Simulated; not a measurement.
# TiB: relaxation and properties, part 2 of 3

Aim: for TiB, relax cell and atoms, see whether it has a gap, which orbitals make up the states near it and how charge is shared and compare with the cell as listed.

DFT r2SCAN, scalar-relativistic, plane waves, PAW. Earlier steps stand in the parts before.

### Step 3. Relaxing cell and atoms

input.yaml

```yaml
crystal:
  lattice:
    - [6.12, 0.0, 0.0]
    - [0.0, 3.06, 0.0]
    - [0.0, 0.0, 4.56]
  atoms:
    - { symbol: Ti, position: [0.177, 0.25, 0.123] }
    - { symbol: Ti, position: [0.823, 0.75, 0.877] }
    - { symbol: Ti, position: [0.323, 0.75, 0.623] }
    - { symbol: Ti, position: [0.677, 0.25, 0.377] }
    - { symbol: B, position: [0.029, 0.25, 0.603] }
    - { symbol: B, position: [0.971, 0.75, 0.397] }
    - { symbol: B, position: [0.471, 0.75, 0.103] }
    - { symbol: B, position: [0.529, 0.25, 0.897] }
basis:
  ecutwfc: 500
kpoints:
  mp_grid: { grid: [6, 12, 8] }
hamiltonian:
  xc: r2scan
scf:
  occupations: { method: gaussian, width: 0.1 }
output:
  forces: true
  stress: true
  eigenvalues: true
relax:
  adjacent_minimum: "off"
  f_tol: 0.005
  max_steps: 80
  cell: { stress_tol: 0.05 }
```

Launch:

```bash
> dft run input.yaml --threads 2 --pin off --max-ram 5120MiB --backend cpu --events-out ev --progress --plain --runs-dir out
```

Output:

```text
Warning: RAYON_NUM_THREADS=2 ignored (pool sized by the plan → 2); use --threads N
Engine: dft, x86_64-unknown-linux-gnu
Pseudopotentials: kind: paw
Pseudopotential: Ti, paw, valence charge 12, recommended cutoff 500 eV (meta_gga), Ti.paw
Pseudopotential: B, paw, valence charge 3, recommended cutoff 500 eV (meta_gga), B.paw
Functional definition: r2SCAN
  parameter k0 = 0.174
  parameter k1 = 0.065
  parameter a1 = 4.9479
  exchange = r2scan_x(k0 = k0, k1 = k1, a1 = a1)
  correlation = r2scan_c
Crystal: 8 atoms, lattice volume = 85.396 Å³
Basis set: ecut = 500 eV, 2153 PW (Γ), exchange–correlation on 180×96×144 points (64 copies of the dense FFT grid, shifted against one another)
Bands: 38, of which v1, the nominal top of the filled ones, is band 30 counted from 1 (29 counted from 0)
Symmetry: 8 space group operations
Space group: Pnma (ITA 62), of the structure as read, at distance tolerance 4.4e-5 Å
k-points: 140 of 576
Non-local potential: Ti, projectors of the file, l = 0: 3, l = 1: 2, l = 2: 3, l = 3: 1
Non-local potential: B, projectors of the file, l = 0: 2, l = 1: 2, l = 2: 1
PAW form: soft (Blöchl's): semilocal exchange-correlation on the pseudo side does not see the compensation charge
PAW frozen core: Ti, regenerated for the run's functional (the file was generated under x = pbe(κ = 0.804, μ = 0.2195149727645171), c = pbe(β = 0.06672455060314922))
PAW frozen core: B, regenerated for the run's functional (the file was generated under x = pbe(κ = 0.804, μ = 0.2195149727645171), c = pbe(β = 0.06672455060314922))
PAW one-centre angular grid: Ti, 590 points (default); XC on 160 Gauss nodes
PAW one-centre angular grid: B, 302 points (default); XC on 160 Gauss nodes
Initial density: superposition of atomic densities (neutral atoms: chi_scale 0, normalization atom), corrected by the library's trained network
Initial wavefunctions: pseudopotential atomic-orbital guess
Functional: x = r2scan, c = r2scan; τ floored in thin density (d = 2e-4 eV/Å³)
SCF iter   1: F=—  HF=-10650.740017 eV  |F-HF|=—  |Δ(HF+E_count)|=         —  Δρ=1.19e-2  dr2=1.00e-1  dr2_τ=4.78e-1  ethr=1.77e-3  ⟨swp⟩=4.4  Hψ=20971  notcnv=0  defer=38
preconditioner: auto → Kerker (q_TF=auto, 2.572 Å⁻¹)  [metal: Δε(μ)=0.002 eV  Ē_g=5.953 eV  σ=0.100 eV  W_gap=0.01  n_scr=24 (ndim 8)  ℏωp=21.3 eV  f_vac=0.000  D(μ)=3.59/eV (n_scr^D=34)]
SCF iter   2: F=—  HF=-10650.898014 eV  |F-HF|=—  |Δ(HF+E_count)|=   1.58e-1  Δρ=4.40e-3  dr2=1.01e-2  dr2_τ=1.33e-3  ethr=1.67e-4  ⟨swp⟩=2.0  Hψ=10908  notcnv=0  defer=359
SCF iter   3: F=—  HF=-10650.900029 eV  |F-HF|=—  |Δ(HF+E_count)|=   2.02e-3  Δρ=2.06e-3  dr2=2.21e-3  dr2_τ=1.69e-4  ethr=1.68e-5  ⟨swp⟩=2.6  Hψ=7970  notcnv=0  defer=359
SCF iter   4: F=—  HF=-10650.901190 eV  |F-HF|=—  |Δ(HF+E_count)|=   1.16e-3  Δρ=3.24e-4  dr2=6.75e-5  dr2_τ=1.62e-6  ethr=3.68e-6  ⟨swp⟩=2.0  Hψ=6982  notcnv=0  defer=359
SCF iter   5: F=—  HF=-10650.901223 eV  |F-HF|=—  |Δ(HF+E_count)|=   3.34e-5  Δρ=6.23e-5  dr2=3.17e-6  dr2_τ=1.25e-7  ethr=1.12e-7  ⟨swp⟩=2.4  Hψ=7821  notcnv=0  defer=359
SCF iter   6: F=—  HF=-10650.901224 eV  |F-HF|=—  |Δ(HF+E_count)|=   4.62e-7  Δρ=1.44e-5  dr2=1.64e-7  dr2_τ=1.49e-8  ethr=5.29e-9  ⟨swp⟩=2.0  Hψ=6949  notcnv=0  defer=359
SCF iter   7: F=-10650.901224 eV  HF=-10650.901224 eV  |F-HF|=1.34e-9  |Δ(HF+E_count)|=   3.72e-8  Δρ=5.59e-6  dr2=2.06e-8  dr2_τ=5.37e-10  ethr=1.67e-10  ⟨swp⟩=9.2  Hψ=20034  notcnv=0
SCF 1 converged in 7 iterations: F = -10650.901224 eV  dr2 = 2.06e-8
relax step   1: F+E_penalty+E_count = -10650.90122380 eV  Δ(F+E_penalty+E_count) = +0.000e0 eV  max|allowed force component| = 2.470e-1 eV/Å  Δτ_max = 0.0000 Å  P = -1.919 GPa  Ω = 85.396 Å³  (7 SCF iters, dr2 threshold 1.00e-7 eV, accepted)
Crystal: 8 atoms, lattice volume = 84.684 Å³
Basis set: ecut = 500 eV, 2133 PW (Γ), exchange–correlation on 180×96×144 points (64 copies of the dense FFT grid, shifted against one another)
Initial density: handed on by an earlier stage of this run
Initial wavefunctions: those handed on with the density
iter 1 solved again at ethr=9.63e-6 eV; its pass at ethr=3.10e-3 eV (dr2=5.78e-3 eV) is discarded
SCF iter   1: F=—  HF=-10650.905857 eV  |F-HF|=—  |Δ(HF+E_count)|=         —  Δρ=1.93e-3  dr2=5.44e-3  dr2_τ=9.07e-3  ethr=9.63e-6  ⟨swp⟩=2.0  Hψ=24038  notcnv=0
preconditioner: auto → Kerker (q_TF=auto, 2.576 Å⁻¹)  [metal: Δε(μ)=0.003 eV  Ē_g=5.906 eV  σ=0.100 eV  W_gap=0.02  n_scr=24 (ndim 8)  ℏωp=21.4 eV  f_vac=0.000  D(μ)=3.66/eV (n_scr^D=34)]
SCF iter   2: F=—  HF=-10650.912874 eV  |F-HF|=—  |Δ(HF+E_count)|=   7.02e-3  Δρ=9.54e-4  dr2=1.32e-3  dr2_τ=2.54e-5  ethr=9.06e-6  ⟨swp⟩=3.0  Hψ=9653  notcnv=0
SCF iter   3: F=—  HF=-10650.912605 eV  |F-HF|=—  |Δ(HF+E_count)|=   2.69e-4  Δρ=2.80e-4  dr2=1.08e-4  dr2_τ=7.73e-6  ethr=2.20e-6  ⟨swp⟩=2.0  Hψ=7131  notcnv=0
SCF iter   4: F=—  HF=-10650.912584 eV  |F-HF|=—  |Δ(HF+E_count)|=   2.14e-5  Δρ=6.76e-5  dr2=5.54e-6  dr2_τ=1.62e-7  ethr=1.79e-7  ⟨swp⟩=2.0  Hψ=7233  notcnv=0
SCF iter   5: F=-10650.912583 eV  HF=-10650.912583 eV  |F-HF|=6.97e-9  |Δ(HF+E_count)|=   5.13e-7  Δρ=1.79e-5  dr2=2.28e-7  dr2_τ=1.67e-8  ethr=1.33e-9  ⟨swp⟩=7.2  Hψ=21644  notcnv=0
SCF 2 converged in 5 iterations: F = -10650.912583 eV  dr2 = 2.28e-7
relax step   2: F+E_penalty+E_count = -10650.91258335 eV  Δ(F+E_penalty+E_count) = -1.136e-2 eV  max|allowed force component| = 1.387e-1 eV/Å  Δτ_max = 0.0077 Å  P = -0.032 GPa  Ω = 84.684 Å³  energy of the carried Pulay correction = +3.263e-4 eV  (5 SCF iters, dr2 threshold 8.00e-7 eV, accepted)
Crystal: 8 atoms, lattice volume = 84.699 Å³
Basis set: ecut = 500 eV, 2137 PW (Γ), exchange–correlation on 180×96×144 points (64 copies of the dense FFT grid, shifted against one another)
iter 1 solved again at ethr=3.08e-6 eV; its pass at ethr=3.10e-3 eV (dr2=1.85e-3 eV) is discarded
SCF iter   1: F=—  HF=-10650.915507 eV  |F-HF|=—  |Δ(HF+E_count)|=         —  Δρ=1.16e-3  dr2=1.78e-3  dr2_τ=1.10e-3  ethr=3.08e-6  ⟨swp⟩=2.1  Hψ=24846  notcnv=0
preconditioner: auto → Kerker (q_TF=auto, 2.576 Å⁻¹)  [metal: Δε(μ)=0.000 eV  Ē_g=5.896 eV  σ=0.100 eV  W_gap=0.00  n_scr=24 (ndim 8)  ℏωp=21.4 eV  f_vac=0.000  D(μ)=3.64/eV (n_scr^D=34)]
SCF iter   2: F=—  HF=-10650.915700 eV  |F-HF|=—  |Δ(HF+E_count)|=   1.93e-4  Δρ=7.07e-4  dr2=6.36e-4  dr2_τ=6.71e-6  ethr=2.97e-6  ⟨swp⟩=2.3  Hψ=7151  notcnv=0
SCF iter   3: F=—  HF=-10650.915516 eV  |F-HF|=—  |Δ(HF+E_count)|=   1.84e-4  Δρ=1.57e-4  dr2=3.00e-5  dr2_τ=3.33e-6  ethr=1.06e-6  ⟨swp⟩=2.0  Hψ=7243  notcnv=0
SCF iter   4: F=—  HF=-10650.915511 eV  |F-HF|=—  |Δ(HF+E_count)|=   5.28e-6  Δρ=4.64e-5  dr2=1.39e-6  dr2_τ=7.54e-8  ethr=5.00e-8  ⟨swp⟩=2.0  Hψ=7298  notcnv=0
SCF iter   5: F=-10650.915512 eV  HF=-10650.915512 eV  |F-HF|=2.80e-9  |Δ(HF+E_count)|=   6.06e-7  Δρ=1.57e-5  dr2=1.67e-7  dr2_τ=1.28e-8  ethr=1.33e-9  ⟨swp⟩=5.7  Hψ=20094  notcnv=0
SCF 3 converged in 5 iterations: F = -10650.915512 eV  dr2 = 1.67e-7
relax step   3: F+E_penalty+E_count = -10650.91551151 eV  Δ(F+E_penalty+E_count) = -2.928e-3 eV  max|allowed force component| = 3.070e-2 eV/Å  Δτ_max = 0.0088 Å  P = +0.084 GPa  Ω = 84.699 Å³  energy of the carried Pulay correction = +3.196e-4 eV  (5 SCF iters, dr2 threshold 8.00e-7 eV, accepted)
Crystal: 8 atoms, lattice volume = 84.819 Å³
iter 1 solved again at ethr=2.91e-7 eV; its pass at ethr=3.10e-3 eV (dr2=1.75e-4 eV) is discarded
SCF iter   1: F=—  HF=-10650.914155 eV  |F-HF|=—  |Δ(HF+E_count)|=         —  Δρ=5.49e-4  dr2=1.80e-4  dr2_τ=1.86e-3  ethr=2.91e-7  ⟨swp⟩=2.2  Hψ=26897  notcnv=0
preconditioner: auto → Kerker (q_TF=auto, 2.575 Å⁻¹)  [metal: Δε(μ)=0.002 eV  Ē_g=5.883 eV  σ=0.100 eV  W_gap=0.01  n_scr=24 (ndim 8)  ℏωp=21.3 eV  f_vac=0.000  D(μ)=3.64/eV (n_scr^D=34)]
SCF iter   2: F=—  HF=-10650.915232 eV  |F-HF|=—  |Δ(HF+E_count)|=   1.08e-3  Δρ=2.90e-4  dr2=5.99e-5  dr2_τ=1.09e-6  ethr=2.91e-7  ⟨swp⟩=2.0  Hψ=9537  notcnv=0
SCF iter   3: F=—  HF=-10650.915224 eV  |F-HF|=—  |Δ(HF+E_count)|=   7.43e-6  Δρ=7.61e-5  dr2=4.47e-6  dr2_τ=2.58e-7  ethr=9.99e-8  ⟨swp⟩=2.0  Hψ=6874  notcnv=0
SCF iter   4: F=—  HF=-10650.915224 eV  |F-HF|=—  |Δ(HF+E_count)|=   4.77e-7  Δρ=1.93e-5  dr2=2.41e-7  dr2_τ=1.59e-8  ethr=7.45e-9  ⟨swp⟩=2.0  Hψ=7287  notcnv=0
SCF iter   5: F=-10650.915224 eV  HF=-10650.915224 eV  |F-HF|=9.75e-10  |Δ(HF+E_count)|=   7.04e-8  Δρ=9.15e-6  dr2=6.45e-8  dr2_τ=3.78e-9  ethr=3.55e-10  ⟨swp⟩=5.5  Hψ=19283  notcnv=0
SCF 4 converged in 5 iterations: F = -10650.915224 eV  dr2 = 6.45e-8
relax step   4: F+E_penalty+E_count = -10650.91522367 eV  Δ(F+E_penalty+E_count) = +2.878e-4 eV  max|allowed force component| = 2.393e-2 eV/Å  Δτ_max = 0.0035 Å  P = -0.181 GPa  Ω = 84.819 Å³  energy of the carried Pulay correction = +2.640e-4 eV  (5 SCF iters, dr2 threshold 2.13e-7 eV, rejected (line search))
Crystal: 8 atoms, lattice volume = 84.751 Å³
iter 1 solved again at ethr=9.35e-8 eV; its pass at ethr=3.10e-3 eV (dr2=5.61e-5 eV) is discarded
SCF iter   1: F=—  HF=-10650.914999 eV  |F-HF|=—  |Δ(HF+E_count)|=         —  Δρ=3.34e-4  dr2=5.42e-5  dr2_τ=1.20e-3  ethr=9.35e-8  ⟨swp⟩=2.9  Hψ=26901  notcnv=0
preconditioner: auto → Kerker (q_TF=auto, 2.576 Å⁻¹)  [metal: Δε(μ)=0.001 eV  Ē_g=5.889 eV  σ=0.100 eV  W_gap=0.01  n_scr=24 (ndim 8)  ℏωp=21.3 eV  f_vac=0.000  D(μ)=3.64/eV (n_scr^D=34)]
SCF iter   2: F=—  HF=-10650.915710 eV  |F-HF|=—  |Δ(HF+E_count)|=   7.12e-4  Δρ=1.53e-4  dr2=1.35e-5  dr2_τ=4.83e-7  ethr=9.04e-8  ⟨swp⟩=2.0  Hψ=9541  notcnv=0
SCF iter   3: F=—  HF=-10650.915708 eV  |F-HF|=—  |Δ(HF+E_count)|=   2.46e-6  Δρ=5.58e-5  dr2=1.91e-6  dr2_τ=1.31e-7  ethr=2.24e-8  ⟨swp⟩=2.4  Hψ=8792  notcnv=0
SCF iter   4: F=—  HF=-10650.915708 eV  |F-HF|=—  |Δ(HF+E_count)|=   4.60e-7  Δρ=1.06e-5  dr2=8.93e-8  dr2_τ=8.29e-9  ethr=3.19e-9  ⟨swp⟩=2.6  Hψ=9285  notcnv=0
SCF iter   5: F=—  HF=-10650.915709 eV  |F-HF|=—  |Δ(HF+E_count)|=   2.07e-8  Δρ=4.45e-6  dr2=1.68e-8  dr2_τ=1.32e-9  ethr=1.49e-10  ⟨swp⟩=2.9  Hψ=9369  notcnv=0
SCF iter   6: F=—  HF=-10650.915709 eV  |F-HF|=—  |Δ(HF+E_count)|=   2.75e-9  Δρ=1.60e-6  dr2=1.88e-9  dr2_τ=1.04e-10  ethr=2.80e-11  ⟨swp⟩=2.9  Hψ=9321  notcnv=0
SCF iter   7: F=—  HF=-10650.915709 eV  |F-HF|=—  |Δ(HF+E_count)|=  3.64e-10  Δρ=5.51e-7  dr2=1.99e-10  dr2_τ=6.87e-12  ethr=3.14e-12  ⟨swp⟩=2.0  Hψ=7289  notcnv=0
SCF iter   8: F=-10650.915709 eV  HF=-10650.915709 eV  |F-HF|=1.82e-12  |Δ(HF+E_count)|=  3.09e-11  Δρ=1.71e-7  dr2=1.57e-11  dr2_τ=7.90e-13  ethr=1.00e-12  ⟨swp⟩=4.3  Hψ=16353  notcnv=0
SCF 5 converged in 8 iterations: F = -10650.915709 eV  dr2 = 1.57e-11
relax step   5: F+E_penalty+E_count = -10650.91570851 eV  Δ(F+E_penalty+E_count) = -1.970e-4 eV  max|allowed force component| = 1.507e-3 eV/Å  Δτ_max = 0.0023 Å  P = -0.013 GPa  Ω = 84.751 Å³  energy of the carried Pulay correction = +2.956e-4 eV  (8 SCF iters, accepted)
Crystal: 8 atoms, lattice volume = 84.747 Å³
iter 1 solved again at ethr=1.51e-9 eV; its pass at ethr=3.10e-3 eV (dr2=9.06e-7 eV) is discarded
SCF iter   1: F=—  HF=-10650.915712 eV  |F-HF|=—  |Δ(HF+E_count)|=         —  Δρ=3.08e-5  dr2=8.96e-7  dr2_τ=2.44e-6  ethr=1.51e-9  ⟨swp⟩=2.1  Hψ=26356  notcnv=0
preconditioner: auto → Kerker (q_TF=auto, 2.576 Å⁻¹)  [metal: Δε(μ)=0.003 eV  Ē_g=5.888 eV  σ=0.100 eV  W_gap=0.01  n_scr=24 (ndim 8)  ℏωp=21.3 eV  f_vac=0.000  D(μ)=3.64/eV (n_scr^D=34)]
SCF iter   2: F=—  HF=-10650.915713 eV  |F-HF|=—  |Δ(HF+E_count)|=   1.57e-6  Δρ=1.56e-5  dr2=2.27e-7  dr2_τ=5.23e-9  ethr=1.49e-9  ⟨swp⟩=2.0  Hψ=8538  notcnv=0
SCF iter   3: F=—  HF=-10650.915713 eV  |F-HF|=—  |Δ(HF+E_count)|=   4.15e-8  Δρ=4.87e-6  dr2=2.34e-8  dr2_τ=1.29e-9  ethr=3.78e-10  ⟨swp⟩=2.0  Hψ=6900  notcnv=0
SCF iter   4: F=-10650.915713 eV  HF=-10650.915713 eV  |F-HF|=1.02e-10  |Δ(HF+E_count)|=   3.58e-9  Δρ=1.12e-6  dr2=1.02e-9  dr2_τ=4.11e-11  ethr=1.76e-11  ⟨swp⟩=4.3  Hψ=16479  notcnv=0
SCF 6 converged in 4 iterations: F = -10650.915713 eV  dr2 = 1.02e-9
relax step   6: F+E_penalty+E_count = -10650.91571341 eV  Δ(F+E_penalty+E_count) = -4.902e-6 eV  max|allowed force component| = 4.772e-4 eV/Å  Δτ_max = 0.0002 Å  P = -0.001 GPa  Ω = 84.747 Å³  energy of the carried Pulay correction = +2.975e-4 eV  (4 SCF iters, dr2 threshold 1.06e-8 eV, accepted)
Initial wavefunctions: pseudopotential atomic-orbital guess (no wavefunctions were taken with the density)
iter 1 solved again at ethr=1.22e-8 eV; its pass at ethr=3.10e-3 eV (dr2=7.30e-6 eV) is discarded
SCF iter   1: F=—  HF=-10650.915426 eV  |F-HF|=—  |Δ(HF+E_count)|=         —  Δρ=1.67e-5  dr2=2.47e-8  dr2_τ=2.96e-7  ethr=1.22e-8  ⟨swp⟩=3.9  Hψ=34410  notcnv=0
preconditioner: auto → Kerker (q_TF=auto, 2.576 Å⁻¹)  [metal: Δε(μ)=0.003 eV  Ē_g=5.888 eV  σ=0.100 eV  W_gap=0.02  n_scr=24 (ndim 8)  ℏωp=21.3 eV  f_vac=0.000  D(μ)=3.64/eV (n_scr^D=34)]
SCF iter   2: F=—  HF=-10650.915427 eV  |F-HF|=—  |Δ(HF+E_count)|=   8.26e-7  Δρ=9.04e-6  dr2=1.03e-8  dr2_τ=1.25e-8  ethr=4.12e-11  ⟨swp⟩=2.1  Hψ=8768  notcnv=0
SCF iter   3: F=—  HF=-10650.915427 eV  |F-HF|=—  |Δ(HF+E_count)|=   2.48e-8  Δρ=1.31e-6  dr2=6.70e-10  dr2_τ=2.47e-10  ethr=1.72e-11  ⟨swp⟩=2.5  Hψ=8456  notcnv=0
SCF iter   4: F=-10650.915427 eV  HF=-10650.915427 eV  |F-HF|=4.18e-11  |Δ(HF+E_count)|=  4.22e-10  Δρ=2.48e-7  dr2=4.43e-11  dr2_τ=7.56e-12  ethr=1.00e-12  ⟨swp⟩=4.1  Hψ=21374  notcnv=0
SCF 7 converged in 4 iterations: F = -10650.915427 eV  dr2 = 4.43e-11
relax step   7: F+E_penalty+E_count = -10650.91542657 eV  Δ(F+E_penalty+E_count) = +2.868e-4 eV  max|allowed force component| = 4.754e-4 eV/Å  Δτ_max = 0.0000 Å  P = -0.004 GPa  Ω = 84.747 Å³  stress off target by 7.15e-3 GPa  SCF on the basis re-selected at this cell (its energy is not comparable with the rows above)  (4 SCF iters)
basis re-selected at this cell: Δ(F+E_penalty+E_count) = +2.868e-4 eV, ΔP = -0.003 GPa vs the last step (what re-selecting the basis moved, of the pressure what is left beyond the Pulay correction that the steps carried, after the strain that the cell walked since its last selection, with what the two solves' SCF thresholds leave and, on support functions, any second-order correction that the steps lacked; it is no measure of the basis error at this ecutwfc). This SCF's stress stands 7.15e-3 GPa from its target on what of the cell is left free (relax.cell.stress_tol is 5.00e-2 GPa) and its largest allowed force component is 4.75e-4 eV/Å (relax.f_tol is 5.00e-3 eV/Å): within both
SCF converged after 4 iterations
Free energy (F): -10650.915427 eV
Harris-Foulkes:  -10650.915427 eV  (|F-HF|=4.18e-11)
Internal energy: -10650.897240 eV  (E = F + TS)
E sigma→0 (E₀):  -10650.906334 eV
Entropy (-TS):   -0.018186 eV (-2.273 meV/atom)
Fermi energy:    14.010052 eV
--- Per-component energies (eV) ---
  E_band       = -546.018990
  E_kinetic    = 1290.582293
  E_local      = -3134.288487  (includes V_loc(G=0)·N_el)
  E_nonlocal   = 67.134556
  E_hartree    = 1309.651689
  E_xc         = -503.128761
  E_vxc        = -704.187893  (∫ρ·V_xc dr)
  E_paw        = -4545.359082  (= ΣΔE_a)
  E_vpaw       = -728.715405  (= ΣTr[D̂ρ^β])
  E_aug_tail   = 0.000348  (compensation charges beyond the density's cutoff)
  E_vtau       = 44.152525  (kinetic-family band-sum trace: ∫τ·v_τ [+ j·A + Jᵃ·Aᵃ] dr)
  E_ewald      = -5134.402200
  E_core_change = -1.087597  (= ΣΔE_core)
  E_smearing   = -0.018186  (= −TS)
  E_closure    = 0.000000  (closes the sum)
  Σ components = -10650.915427   (vs F -10650.915427, Δ=0.00e0)
--- Forces (eV/Å), atoms counted from 1 ---
  atom   1  Ti    -0.00047541     0.00000000    -0.00035039
  atom   2  Ti     0.00047541    -0.00000000     0.00035039
  atom   3  Ti     0.00047541    -0.00000000    -0.00035039
  atom   4  Ti    -0.00047541     0.00000000     0.00035039
  atom   5  B      0.00025052     0.00000000    -0.00009518
  atom   6  B     -0.00025052    -0.00000000     0.00009518
  atom   7  B     -0.00025052     0.00000000    -0.00009518
  atom   8  B      0.00025052    -0.00000000     0.00009518
  max |Σ_I F_I| component: 2.60e-18 eV/Å
--- Stress (GPa, compression-positive) ---
       -0.007150       0.000000      -0.000000
        0.000000       0.001092      -0.000000
       -0.000000      -0.000000      -0.005120
  P = ⅓ Tr σ = -0.0037 GPa (-0.037 kbar)
--- Band table (eV; the first three rows and the last of 140) ---
  k-point 0: bands = ["-44.6914", "-44.6315", "-44.5827", "-44.5460", "-20.1140", "-20.1065", "-20.0532", "-19.9186", "-19.8482", "-19.7999", "-19.7037", "-19.6938", "-19.6231", "-19.6122", "-19.5696", "-19.5554", "2.1533", "3.9160", "8.2069", "8.6344", "9.9654", "11.0055", "11.2593", "11.3948", "11.8239", "12.5716", "12.9071", "13.1807", "14.6724", "14.8938", "15.0491", "15.3133", "15.6081", "15.7447", "15.7630", "16.1018", "16.2995", "16.5173"]
  k-point 1: bands = ["-44.6874", "-44.6282", "-44.5870", "-44.5491", "-20.1409", "-20.0801", "-20.0169", "-19.9487", "-19.8321", "-19.7932", "-19.6981", "-19.6922", "-19.6317", "-19.6298", "-19.5763", "-19.5611", "2.2426", "3.8856", "8.3182", "8.5943", "9.5629", "10.9951", "11.3987", "11.4425", "12.0151", "12.6444", "12.7596", "13.1423", "14.4458", "14.9863", "15.1560", "15.3608", "15.5881", "15.8631", "15.9229", "15.9729", "16.3641", "16.5104"]
  k-point 2: bands = ["-44.6758", "-44.6188", "-44.5990", "-44.5582", "-20.1548", "-20.0344", "-20.0044", "-19.9465", "-19.8190", "-19.7741", "-19.6870", "-19.6822", "-19.6804", "-19.6490", "-19.5987", "-19.5774", "2.4932", "3.7798", "8.4654", "8.5818", "9.0624", "10.6226", "11.4324", "12.0297", "12.2948", "12.4212", "12.7766", "13.0435", "14.0141", "15.0587", "15.1676", "15.5249", "15.7245", "16.0055", "16.0164", "16.2706", "16.4830", "16.4922"]
  k-point 139: bands = ["-44.5872", "-44.5872", "-44.5872", "-44.5872", "-20.1147", "-20.1147", "-20.1147", "-20.1147", "-19.8265", "-19.8265", "-19.8265", "-19.8265", "-19.6565", "-19.6565", "-19.6565", "-19.6565", "6.0219", "6.0219", "6.0219", "6.0219", "10.6907", "10.6907", "10.6907", "10.6907", "12.1741", "12.1741", "12.1741", "12.1741", "13.5103", "13.5103", "13.5103", "13.5103", "16.6425", "16.6425", "16.6425", "16.6425", "17.7425", "17.7425"]
--- Relaxed structure (6 steps of the walk, 5 accepted, 1 SCFs on fresh bases) ---
  F+E_penalty+E_count = -10650.91542657 eV   max|allowed force component| = 4.754e-4 eV/Å   (the final SCF, on the basis selected at the relaxed cell)
  cell:  # Å, volume = 84.7465 Å³
    - [6.103043409616723, 0.0, 0.0]
    - [0.0, 3.046897614629166, 0.0]
    - [0.0, 0.0, 4.557405814713682]
  atoms:
    - { symbol: Ti, position: [0.1776331834312555, 0.25, 0.12247565358732] }
    - { symbol: Ti, position: [0.8223668165687446, 0.75, 0.8775243464126798] }
    - { symbol: Ti, position: [0.3223668165687445, 0.75, 0.6224756535873199] }
    - { symbol: Ti, position: [0.6776331834312556, 0.25, 0.37752434641267985] }
    - { symbol: B, position: [0.03008229734482089, 0.25, 0.5994626280061398] }
    - { symbol: B, position: [0.9699177026551792, 0.75, 0.40053737199385997] }
    - { symbol: B, position: [0.469917702655179, 0.75, 0.0994626280061399] }
    - { symbol: B, position: [0.5300822973448209, 0.25, 0.90053737199386] }
```

Wall time 7.7 min (2 threads of Intel Xeon at 2.50GHz (Skylake/Cascade Lake), shared host); peak memory 0.87 GiB.

Relaxation path:

```
step  E - E(step 1) (eV/cell)  largest force component (eV/Å)  pressure (GPa)  volume (Å³)
   1                   0.0000                          0.2470           -1.92        85.40
   2                  -0.0114                          0.1387           -0.03        84.68
   3                  -0.0143                          0.0307            0.08        84.70
   4                  -0.0140                          0.0239           -0.18        84.82
   5                  -0.0145                          0.0015           -0.01        84.75
   6                  -0.0145                          0.0005            0.00        84.75
   7                  -0.0142                          0.0005            0.00        84.75
```

Step 1 is the start. Step 7 repeats the geometry before it on a plane-wave basis chosen anew for that cell, so its energy need not be comparable with the rows above. Step 4 was tried and not accepted.

|  | before | after | change |
| --- | --- | --- | --- |
| a (Å) | 6.120 | 6.103 | -0.3 % |
| b (Å) | 3.060 | 3.047 | -0.4 % |
| c (Å) | 4.560 | 4.557 | -0.1 % |
| volume (Å³/atom) | 10.67 | 10.59 | -0.8 % |
| shortest distance (Å) | 1.830 | 1.810 | -1.1 % |
| space group (0.01 Å) | Pnma | Pnma | same |

The run keeps the 8 symmetry operations of the start, so it could not have lowered the symmetry.

(Part 2 of 3 ends here.)
